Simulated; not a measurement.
# Rb3LuBe2: what a guessed cell relaxes into, part 2 of 3

Aim: relax a trial structure of Rb3LuBe2 and see where it ends.

DFT PBE, scalar-relativistic, plane waves, PAW. Earlier steps stand in the parts before.

## (4) Relaxation on the finer mesh

The end of the coarse run is made exact in the group found at a tolerance of 0.06 Å and reduced to its primitive cell.

Input file input.yaml:

```yaml
crystal:
  lattice:
    - [6.6467970923, 0.0, 0.0]
    - [-3.3233985461, 5.7562951357, 0.0]
    - [0.0, 0.0, 5.8807255159]
  atoms:
    - { symbol: Rb, position: [0.0, 0.5, 0.5] }
    - { symbol: Rb, position: [0.5, 0.0, 0.5] }
    - { symbol: Rb, position: [0.5, 0.5, 0.5] }
    - { symbol: Lu, position: [0.0, 0.0, 0.0] }
    - { symbol: Be, position: [0.6666666667, 0.3333333333, 0.0] }
    - { symbol: Be, position: [0.3333333333, 0.6666666667, 0.0] }
basis:
  ecutwfc: 420
kpoints:
  mp_grid: { grid: [6, 6, 6] }
hamiltonian:
  xc: pbe
scf:
  occupations: { method: gaussian, width: 0.1 }
output:
  forces: true
  stress: true
  eigenvalues: true
relax:
  adjacent_minimum: "off"
  f_tol: 0.01
  max_steps: 80
  cell: { stress_tol: 0.05 }
```

Command:

```console
> dft run input.yaml --threads 1 --pin off --max-ram 2560MiB --backend cpu --events-out ev --progress --plain --runs-dir out
```

The program printed:

```text
Warning: RAYON_NUM_THREADS=1 ignored (pool sized by the plan → 1); use --threads N
Engine: dft, x86_64-unknown-linux-gnu
Pseudopotentials: kind: paw
Pseudopotential: Rb, paw, valence charge 9, recommended cutoff 420 eV (normal), Rb.paw
Pseudopotential: Lu, paw, valence charge 25, recommended cutoff 420 eV (normal), Lu.paw
Pseudopotential: Be, paw, valence charge 2, recommended cutoff 420 eV (normal), Be.paw
Functional definition: PBE
  parameter kappa = 0.804
  parameter beta = 0.06672455060314922
  exchange = pbe_x(kappa = kappa, mu = beta*pi^2/3)
  correlation = pbe_c(beta = beta)
Crystal: 6 atoms, lattice volume = 225.002 Å³
Basis set: ecut = 420 eV, 4411 PW (Γ), exchange–correlation on 90×90×80 points (8 copies of the dense FFT grid, shifted against one another)
Bands: 34, of which v1, the nominal top of the filled ones, is band 28 counted from 1 (27 counted from 0)
Symmetry: 24 space group operations
Space group: P6/mmm (ITA 191), of the structure as read, at distance tolerance 6.1e-5 Å
k-points: 28 of 216
Non-local potential: Rb, projectors of the file, l = 0: 3, l = 1: 2, l = 2: 2
Non-local potential: Lu, projectors of the file, l = 0: 3, l = 1: 2, l = 2: 2, l = 3: 3
Non-local potential: Be, projectors of the file, l = 0: 2, l = 1: 2, l = 2: 1
PAW form: soft (Blöchl's): semilocal exchange-correlation on the pseudo side does not see the compensation charge
PAW one-centre angular grid: Rb, 110 points (default); XC on 64 Gauss nodes
PAW one-centre angular grid: Lu, 590 points (default); XC on 64 Gauss nodes
PAW one-centre angular grid: Be, 110 points (default); XC on 64 Gauss nodes
Initial density: superposition of atomic densities (neutral atoms: chi_scale 0, normalization atom), corrected by the library's trained network
Initial wavefunctions: pseudopotential atomic-orbital guess
Functional: x = pbe(κ = 0.804, μ = 0.2195149727645171), c = pbe(β = 0.06672455060314922)
SCF iter   1: F=—  HF=-24712.352933 eV  |F-HF|=—  |Δ(HF+E_count)|=         —  Δρ=4.97e-3  dr2=2.57e-1  ethr=1.77e-3  ⟨swp⟩=6.9  Hψ=3908  notcnv=0
preconditioner: auto → Kerker (q_TF=auto, 2.164 Å⁻¹)  [metal: Δε(μ)=0.007 eV  Ē_g=8.869 eV  σ=0.100 eV  W_gap=0.04  n_scr=28 (ndim 8)  ℏωp=16.0 eV  f_vac=0.000  D(μ)=7.27/eV (n_scr^D=58)]
SCF iter   2: F=—  HF=-24712.324864 eV  |F-HF|=—  |Δ(HF+E_count)|=   2.81e-2  Δρ=3.14e-3  dr2=1.18e-1  ethr=4.58e-4  ⟨swp⟩=1.0  Hψ=1177  notcnv=0
SCF iter   3: F=—  HF=-24712.307162 eV  |F-HF|=—  |Δ(HF+E_count)|=   1.77e-2  Δρ=1.66e-3  dr2=1.37e-2  ethr=2.10e-4  ⟨swp⟩=2.2  Hψ=1350  notcnv=0  defer=2
SCF iter   4: F=—  HF=-24712.299463 eV  |F-HF|=—  |Δ(HF+E_count)|=   7.70e-3  Δρ=8.32e-4  dr2=4.31e-3  ethr=2.44e-5  ⟨swp⟩=2.2  Hψ=1852  notcnv=0  defer=4
SCF iter   5: F=—  HF=-24712.298971 eV  |F-HF|=—  |Δ(HF+E_count)|=   4.91e-4  Δρ=4.00e-4  dr2=1.08e-3  ethr=7.70e-6  ⟨swp⟩=2.0  Hψ=1241  notcnv=0  defer=4
SCF iter   6: F=—  HF=-24712.298725 eV  |F-HF|=—  |Δ(HF+E_count)|=   2.46e-4  Δρ=1.53e-4  dr2=1.36e-4  ethr=1.93e-6  ⟨swp⟩=2.0  Hψ=1293  notcnv=0  defer=4
SCF iter   7: F=—  HF=-24712.298715 eV  |F-HF|=—  |Δ(HF+E_count)|=   1.02e-5  Δρ=4.69e-5  dr2=1.24e-5  ethr=2.42e-7  ⟨swp⟩=2.0  Hψ=1740  notcnv=0  defer=4
SCF iter   8: F=—  HF=-24712.298600 eV  |F-HF|=—  |Δ(HF+E_count)|=   1.15e-4  Δρ=1.47e-5  dr2=1.43e-6  ethr=2.22e-8  ⟨swp⟩=2.0  Hψ=1295  notcnv=0  defer=4
SCF iter   9: F=—  HF=-24712.298600 eV  |F-HF|=—  |Δ(HF+E_count)|=   2.69e-8  Δρ=5.54e-6  dr2=3.06e-7  ethr=2.55e-9  ⟨swp⟩=2.0  Hψ=1216  notcnv=0  defer=4
SCF iter  10: F=-24712.298600 eV  HF=-24712.298600 eV  |F-HF|=2.73e-9  |Δ(HF+E_count)|=   4.25e-8  Δρ=1.20e-6  dr2=3.67e-9  ethr=1.79e-10  ⟨swp⟩=7.2  Hψ=4235  notcnv=0
SCF 1 converged in 10 iterations: F = -24712.298600 eV  dr2 = 3.67e-9
relax step   1: F+E_penalty+E_count = -24712.29860024 eV  Δ(F+E_penalty+E_count) = +0.000e0 eV  max|allowed force component| = 4.549e-17 eV/Å  Δτ_max = 0.0000 Å  P = +0.033 GPa  Ω = 225.002 Å³  (10 SCF iters, dr2 threshold 1.00e-7 eV, accepted)
Crystal: 6 atoms, lattice volume = 225.156 Å³
Basis set: ecut = 420 eV, 4423 PW (Γ), exchange–correlation on 90×90×80 points (8 copies of the dense FFT grid, shifted against one another)
Initial density: handed on by an earlier stage of this run
Initial wavefunctions: those handed on with the density
iter 1 solved again at ethr=1.23e-6 eV; its pass at ethr=3.10e-3 eV (dr2=6.89e-4 eV) is discarded
SCF iter   1: F=—  HF=-24712.300883 eV  |F-HF|=—  |Δ(HF+E_count)|=         —  Δρ=2.03e-4  dr2=3.66e-4  ethr=1.23e-6  ⟨swp⟩=3.0  Hψ=5606  notcnv=0
preconditioner: auto → Kerker (q_TF=auto, 2.164 Å⁻¹)  [metal: Δε(μ)=0.019 eV  Ē_g=8.954 eV  σ=0.100 eV  W_gap=0.11  n_scr=28 (ndim 8)  ℏωp=16.0 eV  f_vac=0.000  D(μ)=8.11/eV (n_scr^D=70)]
SCF iter   2: F=—  HF=-24712.300844 eV  |F-HF|=—  |Δ(HF+E_count)|=   3.82e-5  Δρ=1.05e-4  dr2=7.39e-5  ethr=6.54e-7  ⟨swp⟩=1.9  Hψ=1004  notcnv=0
SCF iter   3: F=—  HF=-24712.300722 eV  |F-HF|=—  |Δ(HF+E_count)|=   1.22e-4  Δρ=4.29e-5  dr2=5.94e-6  ethr=1.32e-7  ⟨swp⟩=2.0  Hψ=1295  notcnv=0
SCF iter   4: F=—  HF=-24712.300719 eV  |F-HF|=—  |Δ(HF+E_count)|=   2.87e-6  Δρ=2.92e-5  dr2=3.40e-6  ethr=1.06e-8  ⟨swp⟩=2.1  Hψ=1748  notcnv=0
SCF iter   5: F=—  HF=-24712.300719 eV  |F-HF|=—  |Δ(HF+E_count)|=   4.61e-7  Δρ=1.20e-5  dr2=6.74e-7  ethr=6.06e-9  ⟨swp⟩=2.0  Hψ=1254  notcnv=0
SCF iter   6: F=-24712.300719 eV  HF=-24712.300719 eV  |F-HF|=3.05e-9  |Δ(HF+E_count)|=   1.13e-7  Δρ=2.45e-6  dr2=3.01e-8  ethr=1.73e-10  ⟨swp⟩=4.1  Hψ=4643  notcnv=0
SCF 2 converged in 6 iterations: F = -24712.300719 eV  dr2 = 3.01e-8
relax step   2: F+E_penalty+E_count = -24712.30071879 eV  Δ(F+E_penalty+E_count) = -2.119e-3 eV  max|allowed force component| = 5.937e-17 eV/Å  Δτ_max = 0.0000 Å  P = +0.052 GPa  Ω = 225.156 Å³  energy of the carried Pulay correction = -7.631e-6 eV  (6 SCF iters, dr2 threshold 9.69e-8 eV, accepted)
Crystal: 6 atoms, lattice volume = 227.295 Å³
Basis set: ecut = 420 eV, 4459 PW (Γ), exchange–correlation on 90×90×80 points (8 copies of the dense FFT grid, shifted against one another)
iter 1 solved again at ethr=5.21e-6 eV; its pass at ethr=3.10e-3 eV (dr2=2.92e-3 eV) is discarded
SCF iter   1: F=—  HF=-24712.305494 eV  |F-HF|=—  |Δ(HF+E_count)|=         —  Δρ=6.63e-4  dr2=2.78e-3  ethr=5.21e-6  ⟨swp⟩=3.2  Hψ=7045  notcnv=0
preconditioner: auto → Kerker (q_TF=auto, 2.160 Å⁻¹)  [metal: Δε(μ)=0.003 eV  Ē_g=8.901 eV  σ=0.100 eV  W_gap=0.01  n_scr=44 (ndim 8)  ℏωp=16.0 eV  f_vac=0.000  D(μ)=7.92/eV (n_scr^D=70)]
SCF iter   2: F=—  HF=-24712.305265 eV  |F-HF|=—  |Δ(HF+E_count)|=   2.29e-4  Δρ=3.86e-4  dr2=8.31e-4  ethr=4.97e-6  ⟨swp⟩=1.4  Hψ=970  notcnv=0
SCF iter   3: F=—  HF=-24712.305235 eV  |F-HF|=—  |Δ(HF+E_count)|=   3.04e-5  Δρ=9.99e-5  dr2=5.36e-5  ethr=1.48e-6  ⟨swp⟩=2.1  Hψ=1408  notcnv=0
SCF iter   4: F=—  HF=-24712.305214 eV  |F-HF|=—  |Δ(HF+E_count)|=   2.03e-5  Δρ=9.95e-5  dr2=2.22e-5  ethr=9.57e-8  ⟨swp⟩=3.0  Hψ=2102  notcnv=0
SCF iter   5: F=—  HF=-24712.305057 eV  |F-HF|=—  |Δ(HF+E_count)|=   1.58e-4  Δρ=2.23e-5  dr2=1.88e-6  ethr=3.96e-8  ⟨swp⟩=3.0  Hψ=2199  notcnv=0
SCF iter   6: F=—  HF=-24712.305057 eV  |F-HF|=—  |Δ(HF+E_count)|=   5.93e-8  Δρ=8.15e-6  dr2=4.02e-7  ethr=3.36e-9  ⟨swp⟩=2.7  Hψ=1954  notcnv=0
SCF iter   7: F=-24712.305057 eV  HF=-24712.305057 eV  |F-HF|=4.00e-11  |Δ(HF+E_count)|=   2.31e-8  Δρ=2.16e-6  dr2=2.02e-8  ethr=8.82e-11  ⟨swp⟩=8.3  Hψ=6942  notcnv=0
SCF 3 converged in 7 iterations: F = -24712.305057 eV  dr2 = 2.02e-8
relax step   3: F+E_penalty+E_count = -24712.30505683 eV  Δ(F+E_penalty+E_count) = -4.338e-3 eV  max|allowed force component| = 4.086e-17 eV/Å  Δτ_max = 0.0000 Å  P = +0.066 GPa  Ω = 227.295 Å³  energy of the carried Pulay correction = -1.271e-4 eV  (7 SCF iters, dr2 threshold 4.94e-8 eV, accepted)
Crystal: 6 atoms, lattice volume = 228.564 Å³
Basis set: ecut = 420 eV, 4483 PW (Γ), exchange–correlation on 90×90×80 points (8 copies of the dense FFT grid, shifted against one another)
iter 1 solved again at ethr=6.61e-7 eV; its pass at ethr=3.10e-3 eV (dr2=3.70e-4 eV) is discarded
SCF iter   1: F=—  HF=-24712.305578 eV  |F-HF|=—  |Δ(HF+E_count)|=         —  Δρ=1.56e-4  dr2=2.23e-4  ethr=6.61e-7  ⟨swp⟩=3.1  Hψ=6238  notcnv=0
preconditioner: auto → Kerker (q_TF=auto, 2.158 Å⁻¹)  [metal: Δε(μ)=0.004 eV  Ē_g=8.892 eV  σ=0.100 eV  W_gap=0.02  n_scr=44 (ndim 8)  ℏωp=15.9 eV  f_vac=0.000  D(μ)=8.03/eV (n_scr^D=70)]
SCF iter   2: F=—  HF=-24712.305548 eV  |F-HF|=—  |Δ(HF+E_count)|=   2.99e-5  Δρ=7.55e-5  dr2=4.08e-5  ethr=3.99e-7  ⟨swp⟩=2.0  Hψ=1383  notcnv=0
SCF iter   3: F=—  HF=-24712.305505 eV  |F-HF|=—  |Δ(HF+E_count)|=   4.35e-5  Δρ=5.10e-5  dr2=1.06e-5  ethr=7.28e-8  ⟨swp⟩=2.8  Hψ=1849  notcnv=0
SCF iter   4: F=—  HF=-24712.305361 eV  |F-HF|=—  |Δ(HF+E_count)|=   1.44e-4  Δρ=2.37e-5  dr2=2.27e-6  ethr=1.90e-8  ⟨swp⟩=3.0  Hψ=1927  notcnv=0
SCF iter   5: F=—  HF=-24712.305362 eV  |F-HF|=—  |Δ(HF+E_count)|=   3.35e-7  Δρ=5.42e-6  dr2=8.58e-8  ethr=4.05e-9  ⟨swp⟩=2.3  Hψ=1754  notcnv=0
SCF iter   6: F=—  HF=-24712.305362 eV  |F-HF|=—  |Δ(HF+E_count)|=   9.98e-9  Δρ=2.35e-6  dr2=1.49e-8  ethr=1.53e-10  ⟨swp⟩=2.5  Hψ=1881  notcnv=0
SCF iter   7: F=-24712.305362 eV  HF=-24712.305362 eV  |F-HF|=5.09e-10  |Δ(HF+E_count)|=   6.00e-9  Δρ=6.27e-7  dr2=1.52e-9  ethr=2.04e-11  ⟨swp⟩=8.8  Hψ=5997  notcnv=0
SCF 4 converged in 7 iterations: F = -24712.305362 eV  dr2 = 1.52e-9
relax step   4: F+E_penalty+E_count = -24712.30536162 eV  Δ(F+E_penalty+E_count) = -3.048e-4 eV  max|allowed force component| = 2.236e-17 eV/Å  Δτ_max = 0.0000 Å  P = +0.033 GPa  Ω = 228.564 Å³  energy of the carried Pulay correction = -1.999e-4 eV  (7 SCF iters, dr2 threshold 1.14e-8 eV, accepted)
Basis set: ecut = 420 eV, 4483 PW (Γ), exchange–correlation on 96×96×80 points (8 copies of the dense FFT grid, shifted against one another)
Initial wavefunctions: pseudopotential atomic-orbital guess (no wavefunctions were taken with the density)
iter 1 solved again at ethr=3.11e-6 eV; its pass at ethr=3.10e-3 eV (dr2=1.74e-3 eV) is discarded
SCF iter   1: F=—  HF=-24712.305723 eV  |F-HF|=—  |Δ(HF+E_count)|=         —  Δρ=3.61e-5  dr2=1.47e-7  ethr=3.11e-6  ⟨swp⟩=3.0  Hψ=6261  notcnv=0
eigensolver tolerance schedule: the retry pair's looser diagonalisation over-reported the residual by 11883.50 of it (diagonalisation noise at an unbounded share of the residual, at the tolerance the schedule requests for it); recorded, not acted on — ethr = c·dr2/N_el stays at c = 1.0e-1
preconditioner: auto → Kerker (q_TF=auto, 2.158 Å⁻¹)  [metal: Δε(μ)=0.004 eV  Ē_g=8.889 eV  σ=0.100 eV  W_gap=0.02  n_scr=44 (ndim 8)  ℏωp=15.9 eV  f_vac=0.000  D(μ)=8.01/eV (n_scr^D=70)]
SCF iter   2: F=—  HF=-24712.305632 eV  |F-HF|=—  |Δ(HF+E_count)|=   9.15e-5  Δρ=1.85e-5  dr2=5.49e-8  ethr=2.62e-10  ⟨swp⟩=3.4  Hψ=2336  notcnv=0
SCF iter   3: F=—  HF=-24712.305638 eV  |F-HF|=—  |Δ(HF+E_count)|=   5.96e-6  Δρ=8.90e-6  dr2=1.35e-8  ethr=9.80e-11  ⟨swp⟩=2.0  Hψ=1743  notcnv=0
SCF iter   4: F=—  HF=-24712.305640 eV  |F-HF|=—  |Δ(HF+E_count)|=   1.58e-6  Δρ=1.20e-6  dr2=1.61e-9  ethr=2.41e-11  ⟨swp⟩=2.0  Hψ=1735  notcnv=0
SCF iter   5: F=—  HF=-24712.305640 eV  |F-HF|=—  |Δ(HF+E_count)|=   2.68e-9  Δρ=4.15e-7  dr2=3.26e-10  ethr=2.88e-12  ⟨swp⟩=2.0  Hψ=1710  notcnv=0
SCF iter   6: F=-24712.305640 eV  HF=-24712.305640 eV  |F-HF|=2.55e-11  |Δ(HF+E_count)|=  7.79e-10  Δρ=8.17e-8  dr2=4.59e-11  ethr=1.00e-12  ⟨swp⟩=3.6  Hψ=4368  notcnv=0
SCF 5 converged in 6 iterations: F = -24712.305640 eV  dr2 = 4.59e-11
relax step   5: F+E_penalty+E_count = -24712.30563952 eV  Δ(F+E_penalty+E_count) = -2.779e-4 eV  max|allowed force component| = 1.156e-17 eV/Å  Δτ_max = 0.0000 Å  P = +0.034 GPa  Ω = 228.564 Å³  stress off target by 3.88e-2 GPa  SCF on the basis re-selected at this cell (its energy is not comparable with the rows above)  (6 SCF iters)
basis re-selected at this cell: Δ(F+E_penalty+E_count) = -2.779e-4 eV, ΔP = +0.001 GPa vs the last step (what re-selecting the basis moved, of the pressure what is left beyond the Pulay correction that the steps carried, after the strain that the cell walked since its last selection, with what the two solves' SCF thresholds leave and, on support functions, any second-order correction that the steps lacked; it is no measure of the basis error at this ecutwfc). The dense FFT grid was sized anew with the basis: this SCF ran on 48×48×40 points, the steps before it on 45×45×40, so part of this shift can come from that change (see relax.cell in the input reference). This SCF's stress stands 3.88e-2 GPa from its target on what of the cell is left free (relax.cell.stress_tol is 5.00e-2 GPa) and its largest allowed force component is 1.16e-17 eV/Å (relax.f_tol is 1.00e-2 eV/Å): within both
SCF converged after 6 iterations
Free energy (F): -24712.305640 eV
Harris-Foulkes:  -24712.305640 eV  (|F-HF|=2.55e-11)
Internal energy: -24712.265594 eV  (E = F + TS)
E sigma→0 (E₀):  -24712.285617 eV
Entropy (-TS):   -0.040046 eV (-6.674 meV/atom)
Fermi energy:    5.197478 eV
--- Per-component energies (eV) ---
  E_band       = -515.788695
  E_kinetic    = 1012.039870
  E_local      = -10797.482875  (includes V_loc(G=0)·N_el)
  E_nonlocal   = 1111.359929
  E_hartree    = 4306.298955
  E_xc         = -637.177086
  E_vxc        = -694.572486  (∫ρ·V_xc dr)
  E_paw        = -15347.117849  (= ΣΔE_a)
  E_vpaw       = 240.268803  (= ΣTr[D̂ρ^β])
  E_aug_tail   = 0.000031  (compensation charges beyond the density's cutoff)
  E_ewald      = -4360.186568
  E_smearing   = -0.040046  (= −TS)
  E_closure    = -0.000000  (closes the sum)
  Σ components = -24712.305640   (vs F -24712.305640, Δ=0.00e0)
--- Forces (eV/Å), atoms counted from 1 ---
  atom   1  Rb     0.00000000     0.00000000     0.00000000
  atom   2  Rb     0.00000000     0.00000000     0.00000000
  atom   3  Rb    -0.00000000     0.00000000     0.00000000
  atom   4  Lu     0.00000000    -0.00000000     0.00000000
  atom   5  Be     0.00000000     0.00000000     0.00000000
  atom   6  Be     0.00000000    -0.00000000     0.00000000
  max |Σ_I F_I| component: 1.39e-17 eV/Å
--- Stress (GPa, compression-positive) ---
        0.031531      -0.000000       0.000000
       -0.000000       0.031531       0.000000
        0.000000       0.000000       0.038762
  P = ⅓ Tr σ = 0.0339 GPa (0.339 kbar)
--- Band table (eV; the first three rows and the last of 28) ---
  k-point 0: bands = ["-53.2733", "-23.8692", "-23.8302", "-23.8302", "-23.4638", "-23.2208", "-23.2208", "-8.7453", "-7.9463", "-7.9463", "-7.4922", "-7.1432", "-7.1432", "-6.9471", "-6.8381", "-6.8381", "-1.9491", "-1.9489", "-1.9489", "-1.9420", "-1.9420", "-1.9171", "-1.9163", "0.8336", "3.7363", "4.0648", "4.4844", "4.4844", "5.1693", "5.8733", "5.8733", "5.8871", "6.0056", "6.0289"]
  k-point 1: bands = ["-53.2733", "-23.8693", "-23.8302", "-23.8302", "-23.4636", "-23.2208", "-23.2208", "-8.7447", "-7.9459", "-7.9459", "-7.5011", "-7.1475", "-7.1475", "-6.9470", "-6.8379", "-6.8379", "-1.9493", "-1.9488", "-1.9488", "-1.9420", "-1.9420", "-1.9171", "-1.9163", "0.9856", "3.7645", "3.8697", "4.5996", "4.5996", "5.0505", "5.6611", "5.7401", "5.7401", "6.0545", "6.0545"]
  k-point 2: bands = ["-53.2733", "-23.8696", "-23.8302", "-23.8302", "-23.4634", "-23.2207", "-23.2207", "-8.7433", "-7.9450", "-7.9450", "-7.5188", "-7.1559", "-7.1559", "-6.9467", "-6.8377", "-6.8377", "-1.9497", "-1.9488", "-1.9488", "-1.9421", "-1.9421", "-1.9172", "-1.9164", "1.3698", "3.4143", "3.8938", "4.5763", "4.8652", "4.8652", "5.5539", "5.5539", "6.0445", "6.0445", "6.1893"]
  k-point 27: bands = ["-53.2733", "-23.8695", "-23.8302", "-23.8302", "-23.3445", "-23.3445", "-23.2211", "-8.0542", "-8.0542", "-7.7224", "-7.3474", "-7.3474", "-7.2717", "-7.2717", "-7.1629", "-7.1178", "-1.9497", "-1.9488", "-1.9488", "-1.9420", "-1.9420", "-1.9169", "-1.9165", "2.6109", "2.6109", "2.8671", "4.8359", "4.8359", "5.2380", "5.5444", "5.5444", "6.1668", "6.3977", "6.3977"]
--- Relaxed structure (4 steps of the walk, 4 accepted, 1 SCFs on fresh bases) ---
  F+E_penalty+E_count = -24712.30563952 eV   max|allowed force component| = 1.156e-17 eV/Å   (the final SCF, on the basis selected at the relaxed cell)
  cell:  # Å, volume = 228.5638 Å³
    - [6.773763195644854, -2.941913717480245e-11, -5.963324603799175e-34]
    - [-3.386881597796949, 5.866251006663213, -1.2207721809795863e-33]
    - [-5.276026132695993e-34, -1.5517723919694097e-33, 5.751972721721536]
  atoms:
    - { symbol: Rb, position: [-2.7755575615628914e-17, 0.5, 0.49999999999999994] }
    - { symbol: Rb, position: [0.5, 1.3226269982421508e-34, 0.49999999999999994] }
    - { symbol: Rb, position: [0.4999999999999999, 0.5, 0.49999999999999994] }
    - { symbol: Lu, position: [-1.2228942891317497e-34, -1.9749398196689527e-34, 0.0] }
    - { symbol: Be, position: [0.6666666666666667, 0.33333333333333337, 2.1382117680737565e-50] }
    - { symbol: Be, position: [0.3333333333333332, 0.6666666666666667, 4.276423536147513e-50] }
```

Run time: 68 s. Hardware: 1 thread of Intel Xeon 6975P-C (Granite Rapids), shared host; peak memory 0.6 GiB.

Relaxation path:

| step | energy from step 1 (eV/cell) | largest force component (eV/Å) | pressure (GPa) | volume (Å³) |
| --- | --- | --- | --- | --- |
| 1 | 0.0000 | 0.0000 | 0.03 | 225.00 |
| 2 | -0.0021 | 0.0000 | 0.05 | 225.16 |
| 3 | -0.0065 | 0.0000 | 0.07 | 227.29 |
| 4 | -0.0068 | 0.0000 | 0.03 | 228.56 |
| 5 | -0.0070 | 0.0000 | 0.03 | 228.56 |

Step 1 is the start. Step 5 repeats the geometry before it on a plane-wave basis chosen anew for that cell, so its energy need not be comparable with the rows above.

|  | before | after | change |
| --- | --- | --- | --- |
| a (Å) | 6.647 | 6.774 | +1.9 % |
| b (Å) | 6.647 | 6.774 | +1.9 % |
| c (Å) | 5.881 | 5.752 | -2.2 % |
| volume (Å³/atom) | 37.50 | 38.09 | +1.6 % |
| shortest distance (Å) | 3.323 | 3.387 | +1.9 % |
| space group (0.01 Å) | P6/mmm | P6/mmm | same |

Forces and stress were held to the start's 24 operations: a distortion of lower symmetry was not tested.

[end of part 2 of 3]
